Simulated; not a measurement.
**LuPd: response to strain**

LuPd is deformed so: zz strain of -2 %. What stress and forces result, by LAPW, PAW and all-electron datasets made for the crystal?

Method: DFT PBEsol, scalar-relativistic.

### 1 The system as given

The structure is cubic, space group Pm-3m (No. 221). Conventional cell: a = 3.415 Å, b = 3.415 Å, c = 3.415 Å, α = 90.00°, β = 90.00°, γ = 90.00°. Around Lu (site symmetry m-3m) lie 8 Pd at 2.96 Å. Around Pd (site symmetry m-3m) lie 8 Lu at 2.96 Å.

As a file:

```cif
data_structure
_symmetry_space_group_name_H-M 'P 1'
_symmetry_Int_Tables_number 1
_cell_length_a 3.4150
_cell_length_b 3.4150
_cell_length_c 3.4150
_cell_angle_alpha 90.000
_cell_angle_beta 90.000
_cell_angle_gamma 90.000
_cell_volume 39.83
loop_
_atom_site_label
_atom_site_type_symbol
_atom_site_fract_x
_atom_site_fract_y
_atom_site_fract_z
_atom_site_occupancy
Lu1 Lu 0.00000 0.00000 0.00000 1
Pd1 Pd 0.50000 0.50000 0.50000 1
```

Atoms are numbered in the order of the input: Lu1, Pd2.

### 2 After the deformation

Space group Pm-3m before, P4/mmm after.

### 3 LAPW, all electrons

Contents of input.yaml:

```yaml
crystal:
  lattice:
    - [3.415, 0.0, 0.0]
    - [0.0, 3.415, 0.0]
    - [0.0, 0.0, 3.3467]
  atoms:
    - { symbol: Lu, position: [0.0, 0.0, 0.0] }
    - { symbol: Pd, position: [0.5, 0.5, 0.5] }
kpoints:
  mp_grid: { grid: [10, 10, 10] }
  band_path:
    path:
      - [0.0, 0.0, 0.0]
      - [0.0, 0.5, 0.0]
      - [0.5, 0.5, 0.0]
      - [0.0, 0.0, 0.0]
      - [0.0, 0.0, 0.5]
      - [0.0, 0.5, 0.5]
      - [0.5, 0.5, 0.5]
      - [0.0, 0.0, 0.5]
      - [0.0, 0.5, 0.0]
    npoints: 5
scf:
  occupations: { method: fermi_dirac, width: 0.05 }
hamiltonian:
  xc: pbesol
  pseudopotentials: { kind: all_electron, lapw: { basis_error: 0.0005 } }
output:
  forces: true
  stress: true
  eigenvalues: true
```

Started as:

```
> dft run input.yaml --threads 1 --pin off --max-ram 3072MiB --backend cpu --events-out ev --progress --plain --runs-dir out
```

What it wrote, cut to the lines that bear on the results:

```text
LAPW: plane waves up to 8.289 Å⁻¹, error target 5.0e-4 eV per atom; small_component_spin mean_spin; Pd in spheres of 1.432 Å, 28 of its electrons in bands, Dirac shells []; Lu in spheres of 1.506 Å, 41 of its electrons in bands, Dirac shells []
[...]
Pseudopotentials: kind: all_electron
Pseudopotential: Lu, LAPW, valence charge 41, Koelling and Harmon's equation, gaussian nucleus
Pseudopotential: Pd, LAPW, valence charge 28, Koelling and Harmon's equation, gaussian nucleus
Functional definition: PBEsol
[...]
Crystal: 2 atoms, lattice volume = 39.030 Å³
Basis set: ecut = 261.7910403768418 eV, 381 PW (Γ), exchange–correlation at level 2
Bands: 42, of which v1, the nominal top of the filled ones, is band 35 counted from 1 (34 counted from 0)
Symmetry: 16 space group operations
Space group: P4/mmm (ITA 123), of the structure as read, at distance tolerance 3.4e-5 Å
k-points: 126 of 1000
[...]
SCF iter   1: F=—  HF=-533367.587640 eV  |F-HF|=—  |Δ(HF+E_count)|=         —  Δρ=8.92e-2  dr2=5.13e0  ethr=7.43e-3  ⟨swp⟩=2.0  Hψ=30381  notcnv=0
[...]
the basis was enlarged: its passes take 135.4 KiB over the memory plan, 1 of 1 planned eigensolver slots
[...]
SCF iter  13: F=-533364.434784 eV  HF=-533364.434784 eV  |F-HF|=6.98e-8  |Δ(HF+E_count)|=   9.10e-8  Δρ=9.78e-6  dr2=3.84e-8  ethr=1.97e-10  ⟨swp⟩=2.0  Hψ=15632  notcnv=0
[...]
NSCF: frozen V_eff on 41 k-points
SCF converged after 13 iterations
Free energy (F): -533364.434784 eV
[...]
E sigma→0 (E₀):  -533364.427803 eV
Entropy (-TS):   -0.013962 eV (-6.981 meV/atom)
Fermi energy:    19.825469 eV
[...]
--- Forces (eV/Å), atoms counted from 1 ---
  atom   1  Lu    -0.00000000    -0.00000000     0.00000000
  atom   2  Pd    -0.00000000    -0.00000000     0.00000000
[...]
--- Stress (GPa, compression-positive) ---
       -0.293480       0.000000       0.000000
        0.000000      -0.293480       0.000000
        0.000000       0.000000       0.356648
  P = ⅓ Tr σ = -0.0768 GPa (-0.768 kbar)
--- Band table (eV; the first three rows and the last of 126) ---
[...]
```

Run time: 56 s. Hardware: 1 thread of Intel Xeon Platinum 8488C (Sapphire Rapids), shared host; peak memory 0.73 GiB.

This run gives: pressure -0.08 GPa; no gap.

### 4 PAW with frozen cores

Contents of input.yaml:

```yaml
crystal:
  lattice:
    - [3.415, 0.0, 0.0]
    - [0.0, 3.415, 0.0]
    - [0.0, 0.0, 3.3467]
  atoms:
    - { symbol: Lu, position: [0.0, 0.0, 0.0] }
    - { symbol: Pd, position: [0.5, 0.5, 0.5] }
kpoints:
  mp_grid: { grid: [10, 10, 10] }
scf:
  occupations: { method: fermi_dirac, width: 0.05 }
hamiltonian:
  xc: pbesol
  pseudopotentials: { kind: paw }
output:
  forces: true
  stress: true
  eigenvalues: true
  efg: { contact_densities: true }
```

Started as:

```
> dft run input.yaml --threads 1 --pin off --max-ram 3072MiB --backend cpu --events-out ev --progress --plain --runs-dir out
```

What it wrote, cut to the lines that bear on the results:

```text
Pd, Lu: output.efg is read without spin–orbit coupling, which moves field gradients at and beside such atoms by some per cent and up to a factor of two; PAW files take it under magnetization.noncollinear and magnetization.spin_orbit
[...]
Pseudopotentials: kind: paw
Pseudopotential: Lu, paw, valence charge 25, recommended cutoff 420 eV (normal)
Pseudopotential: Pd, paw, valence charge 18, recommended cutoff 420 eV (normal)
[... 1 set-up line as earlier in the session ...]
[...]
Crystal: 2 atoms, lattice volume = 39.030 Å³
Basis set: ecut = 420 eV, 743 PW (Γ), exchange–correlation on 48×48×48 points (8 copies of the dense FFT grid, shifted against one another)
Bands: 26, of which v1, the nominal top of the filled ones, is band 22 counted from 1 (21 counted from 0)
[... 2 set-up lines as earlier in the session ...]
k-points: 126 of 1000
[...]
Free energy (F): -21519.935135 eV
[...]
E sigma→0 (E₀):  -21519.928153 eV
Entropy (-TS):   -0.013964 eV (-6.982 meV/atom)
Fermi energy:    18.232988 eV
[...]
--- Forces (eV/Å), atoms counted from 1 ---
  atom   1  Lu     0.00000000     0.00000000     0.00000000
  atom   2  Pd     0.00000000     0.00000000     0.00000000
[...]
--- Stress (GPa, compression-positive) ---
       -0.296491       0.000000       0.000000
        0.000000      -0.296491       0.000000
        0.000000       0.000000       0.352426
  P = ⅓ Tr σ = -0.0802 GPa (-0.802 kbar)
--- PAW observables at the nuclei: V_zz in 10²¹ V/m², potentials from the cell's mean, atoms counted from 1 ---
  atom   1  Lu V_zz =    +1.496501   η = 0.0000   by run symmetry: allowed
            electrostatic potential = -13874.189768 V   contact ρ = 6956103.440618 e/Å³
  atom   2  Pd V_zz =    +0.454876   η = 0.0000   by run symmetry: allowed
            electrostatic potential = -7253.165825 V   contact ρ = 864387.266688 e/Å³
--- Band table (eV; the first three rows and the last of 126) ---
[... band rows left out ...]
[...]
```

Run time: 6.7 s. Hardware: 1 thread of Intel Xeon Platinum 8488C (Sapphire Rapids), shared host; peak memory 0.51 GiB.

Read from it: pressure -0.08 GPa; no gap; Vzz Lu1 1.50 (η = 0.00), Pd2 0.45 (η = 0.00) (10²¹ V/m²).

### 5 All-electron PAW on datasets made for the crystal

Changes to input.yaml since step 4:

```diff
@@ -14,3 +14,3 @@
   xc: pbesol
-  pseudopotentials: { kind: paw }
+  pseudopotentials: { kind: all_electron, datasets: crystal }
 output:
```

Started as:

```
> dft run input.yaml --threads 1 --pin off --max-ram 3072MiB --backend cpu --events-out ev --progress --plain --runs-dir out
```

What it wrote, cut to the lines that bear on the results:

```text
[...]
band count auto-derived: 28 (N_el = 43.0; filled up to band 22; 26 by the electrons, moments and atoms)
Pd, Lu: output.efg is read without spin–orbit coupling, which moves field gradients at and beside such atoms by some per cent and up to a factor of two; PAW files take it under magnetization.noncollinear and magnetization.spin_orbit
[...]
[... 1 set-up line as earlier in the session ...]
Pseudopotential: Lu, paw, valence charge 25, recommended cutoff 340 eV (normal), Koelling and Harmon's equation, gaussian nucleus
Pseudopotential: Pd, paw, valence charge 18, recommended cutoff 340 eV (normal), Koelling and Harmon's equation, gaussian nucleus
[... 1 set-up line as earlier in the session ...]
[...]
Crystal: 2 atoms, lattice volume = 39.030 Å³
Basis set: ecut = 340 eV, 547 PW (Γ), exchange–correlation on 48×48×48 points (8 copies of the dense FFT grid, shifted against one another)
[...]
Fermi energy:    19.825422 eV
[...]
  The terms above E_closure are by the made datasets' own strengths, without shells solved beside the bands.
--- Forces (eV/Å), atoms counted from 1 ---
  atom   1  Lu    -0.00000000     0.00000000     0.00000000
  atom   2  Pd    -0.00000000     0.00000000     0.00000000
[...]
--- Stress (GPa, compression-positive) ---
       -0.293271       0.000000       0.000000
        0.000000      -0.293271       0.000000
        0.000000       0.000000       0.356729
  P = ⅓ Tr σ = -0.0766 GPa (-0.766 kbar)
--- PAW observables at the nuclei: V_zz in 10²¹ V/m², potentials from the cell's mean, atoms counted from 1 ---
  atom   1  Lu V_zz =    +1.515002   η = 0.0000   by run symmetry: allowed
            electrostatic potential = -13871.520995 V   contact ρ = 6952982.436576 e/Å³
  atom   2  Pd V_zz =    +0.460544   η = 0.0000   by run symmetry: allowed
            electrostatic potential = -7251.380869 V   contact ρ = 864389.442149 e/Å³
--- Band table (eV; the first three rows and the last of 126) ---
[... band rows left out ...]
[...]
```

Wall time 26 s (1 thread of Intel Xeon Platinum 8488C (Sapphire Rapids), shared host); peak memory 0.83 GiB.

This run gives: pressure -0.08 GPa; no gap; Vzz Lu1 1.52 (η = 0.00), Pd2 0.46 (η = 0.00) (10²¹ V/m²).

### 6 Side by side

Stress (GPa, compression positive):

| method | xx | yy | zz | yz | xz | xy |
| --- | --- | --- | --- | --- | --- | --- |
| LAPW | -0.29 | -0.29 | 0.36 | 0.00 | 0.00 | 0.00 |
| PAW | -0.30 | -0.30 | 0.35 | 0.00 | 0.00 | 0.00 |
| crystal datasets | -0.29 | -0.29 | 0.36 | 0.00 | 0.00 | 0.00 |

| method | pressure (GPa) | Vzz Lu1 (10²¹ V/m²) | Vzz Pd2 (10²¹ V/m²) | SCF cycles, all passes |
| --- | --- | --- | --- | --- |
| LAPW | -0.08 | – | – | 13 |
| PAW | -0.08 | 1.50 | 0.45 | 7 |
| crystal datasets | -0.08 | 1.52 | 0.46 | 12 |

### 7 Results

```
                                 quantity                                              value
                                 pressure  LAPW -0.08, PAW -0.08, crystal datasets -0.08 GPa
largest shear or deviatoric stress (LAPW)                                           0.43 GPa
```

**Reading.** The largest part of the stress beyond the pressure is 0.43 GPa in size, in the zz component; the atoms are carried along and not relaxed. No run of the undeformed cell stands beside it, so the pressure holds what the given cell had before the change. PAW: stress within 0.01 GPa of LAPW. Crystal datasets: stress within 0.01 GPa of LAPW. Spin-orbit coupling is left out, though the cell holds Lu; in elements this heavy it can shift bands and gaps by tenths of an eV.
